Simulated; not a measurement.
# BGeH6P: a short trajectory

Aim: follow BGeH6P for 30 steps at constant energy (500 K) and see how far bonds stretch and how energy moves between motion and potential.

Method: r2SCAN/6-31G*; program: unnamed code, Gaussian basis.

## (1) The relaxed structure

The structure was relaxed beforehand with PBE0-D4 in a triple-zeta def2 set.

SMILES `[BH2][GeH2][PH2]`, 9 atoms, charge 0, spin multiplicity 1.

Atoms are counted from 1 here; the program's logs count them from 0.

Bond lengths: B1–Ge2 2.049 Å, B1–H4 1.194 Å, B1–H5 1.194 Å, Ge2–P3 2.345 Å, Ge2–H6 1.540 Å, Ge2–H7 1.540 Å, P3–H8 1.421 Å, P3–H9 1.421 Å. Angles: Ge2–B1–H4 120.3°, Ge2–B1–H5 120.8°, H4–B1–H5 118.7°, B1–Ge2–P3 104.4°, B1–Ge2–H6 114.6°, B1–Ge2–H7 113.8°, P3–Ge2–H6 110.2°, P3–Ge2–H7 105.0°, H6–Ge2–H7 108.4°, Ge2–P3–H8 93.3°, Ge2–P3–H9 94.0°, H8–P3–H9 92.9°.

## (2) Dynamics

The input, in.yaml:

```yaml
crystal:
  periodic: [false, false, false]
  atoms:
    - {symbol: B, position_ang: [-1.039907, 0.725094, -1.239590]}
    - {symbol: Ge, position_ang: [0.683317, 0.243273, -0.241808]}
    - {symbol: P, position_ang: [0.082793, -1.575227, 1.112256]}
    - {symbol: H, position_ang: [-1.367963, 0.108521, -2.207968]}
    - {symbol: H, position_ang: [-1.769026, 1.575633, -0.825947]}
    - {symbol: H, position_ang: [1.264970, 1.379222, 0.620499]}
    - {symbol: H, position_ang: [1.800992, -0.292921, -1.156065]}
    - {symbol: H, position_ang: [1.200163, -1.408859, 1.973495]}
    - {symbol: H, position_ang: [-0.766840, -0.801037, 1.948229]}
basis:
  gaussian: {orbitals: "6-31G*"}
magnetization: {spin_polarized: true, initial_magnetization: 0}
hamiltonian: {xc: {name: r2SCAN}}
md: {timestep: 1 fs, n_steps: 30, ensemble: nve, temperature: 500, initial_velocities: maxwell_boltzmann, seed: 345}
```

Command:

```console
$ dft run in.yaml --threads 2 --pin off --events-out ev --progress --plain --max-ram 4352MiB
```

What it wrote (excerpt; [...] marks lines left out):

```text
Functional definition: r2SCAN
  name "r2SCAN"
  cite "Furness, Kaplan, Ning, Perdew & Sun, J. Phys. Chem. Lett. 11, 8208 (2020) doi:10.1021/acs.jpclett.0c02405"
  cite "Furness, Kaplan, Ning, Perdew & Sun, J. Phys. Chem. Lett. 11, 9248 (2020) doi:10.1021/acs.jpclett.0c03077"
  parent r2scan
[...]
986 factors; their error is unknown
[...]
mean field -66570.00766693 eV, -2446.4026589877 hartree, gradient 4.7e-5 eV, S^2 0.000000; 0 other end points of the search recorded, 0 dependent functions left out
[...]
reference -66570.00767931 eV, -2446.4026594428 hartree; 29, 29 occupied and 52, 52 virtual orbitals, 986 factors
md step     0: t =     0.00 fs  T =   500.0 K  F+E_penalty+E_count = -66570.00766693 eV  E_kin = 0.452410 eV  conserved = -66569.55525693 eV  (29 SCF iters)
[...]
md step     7: t =     7.00 fs  T =   218.6 K  F+E_penalty+E_count = -66569.74928867 eV  E_kin = 0.197799 eV  conserved = -66569.55148950 eV  (33 SCF iters)
[...]
md step    14: t =    14.00 fs  T =   190.5 K  F+E_penalty+E_count = -66569.72319685 eV  E_kin = 0.172394 eV  conserved = -66569.55080247 eV  (33 SCF iters)
[...]
md step    21: t =    21.00 fs  T =   260.4 K  F+E_penalty+E_count = -66569.78496987 eV  E_kin = 0.235645 eV  conserved = -66569.54932477 eV  (34 SCF iters)
[...]
md step    28: t =    28.00 fs  T =   130.7 K  F+E_penalty+E_count = -66569.66596665 eV  E_kin = 0.118281 eV  conserved = -66569.54768524 eV  (33 SCF iters)
[...]
md step    29: t =    29.00 fs  T =   131.7 K  F+E_penalty+E_count = -66569.66767776 eV  E_kin = 0.119149 eV  conserved = -66569.54852866 eV  (35 SCF iters)
[...]
md step    30: t =    30.00 fs  T =   182.2 K  F+E_penalty+E_count = -66569.71636677 eV  E_kin = 0.164899 eV  conserved = -66569.55146819 eV  (32 SCF iters)
Total energy: -66569.71637924 eV, -2446.3919543628 hartree
Atom 0 at    -1.054722     0.733389    -1.255219 Å, force     0.411218    -0.001230     1.210279 eV/Å
Atom 1 at     0.688342     0.248540    -0.252159 Å, force    -0.604977    -0.440171    -0.133369 eV/Å
Atom 2 at     0.086358    -1.592479     1.127050 Å, force     0.076823    -0.292281    -0.479777 eV/Å
Atom 3 at    -1.674619     0.029701    -1.953570 Å, force     0.017111    -0.457433    -0.661305 eV/Å
Atom 4 at    -1.628567     1.656041    -0.799443 Å, force    -0.212544     0.577194    -0.048572 eV/Å
Atom 5 at     1.383324     1.205176     0.660265 Å, force    -0.113172     1.011749     0.703456 eV/Å
Atom 6 at     1.926914    -0.073978    -1.028825 Å, force     0.475367    -0.714701    -0.764612 eV/Å
Atom 7 at     1.009165    -1.289401     2.158212 Å, force     0.148368     0.141094     0.078818 eV/Å
Atom 8 at    -0.966673    -0.905293     1.774453 Å, force    -0.198195     0.175779     0.095083 eV/Å
Dipole moment:    -0.063314     0.246207    -0.024306 e Å
```

Wall time 3.5 min (2 threads of Intel Xeon Platinum 8259CL at 2.50GHz, shared host).

## (3) The trajectory

Every 2 steps, with energies from the start:

```
time (fs)  T (K)  potential (meV)  conserved (meV)  Ge2–H7 (Å)
      0.0    500              0.0             0.00       1.540
      2.0    392            102.5             4.39       1.598
      4.0    281            203.9             5.34       1.624
      6.0    245            233.9             3.39       1.607
      8.0    187            287.4             4.23       1.553
     10.0    138            332.2             4.55       1.489
     12.0    135            334.5             4.71       1.457
     14.0    191            284.5             4.46       1.482
     16.0    291            192.7             3.43       1.545
     18.0    351            136.7             1.65       1.605
     20.0    288            196.4             4.75       1.631
     22.0    264            218.9             5.73       1.613
     24.0    330            155.9             1.84       1.558
     26.0    275            205.3             1.71       1.497
     28.0    131            341.7             7.57       1.469
     30.0    182            291.3             3.79       1.497
```

Positions (Å) and forces (eV/Å) at 30.0 fs:

```xyz
9

B    -1.055    0.733   -1.255    0.411   -0.001    1.210
Ge    0.688    0.249   -0.252   -0.605   -0.440   -0.133
P     0.086   -1.592    1.127    0.077   -0.292   -0.480
H    -1.675    0.030   -1.954    0.017   -0.457   -0.661
H    -1.629    1.656   -0.799   -0.213    0.577   -0.049
H     1.383    1.205    0.660   -0.113    1.012    0.703
H     1.927   -0.074   -1.029    0.475   -0.715   -0.765
H     1.009   -1.289    2.158    0.148    0.141    0.079
H    -0.967   -0.905    1.774   -0.198    0.176    0.095
```

## (4) Summary of results

| quantity | value |
| --- | --- |
| length | 30 steps of 1.0 fs |
| temperature, first and last frame | 500, 182 K |
| temperature, second half | mean 264 K, from 131 to 351 K |
| swing of the potential | 342 meV |
| largest change of the conserved energy | 7.57 meV |
| range of Ge2–H7 | 1.457 to 1.631 Å |

**Reading.** From 500 K at the start the temperature swings between 129 and 500 K: with 9 atoms it has no steady value yet; starting near a minimum, about half of the kinetic energy flows into the potential. The conserved energy moves by 7.57 meV, 2.2 % of the potential's swing, so the step is short enough for this stretch. Ge2–H7 swings most, by 0.17 Å; no bond breaks. A run of 30 fs gives no averages.
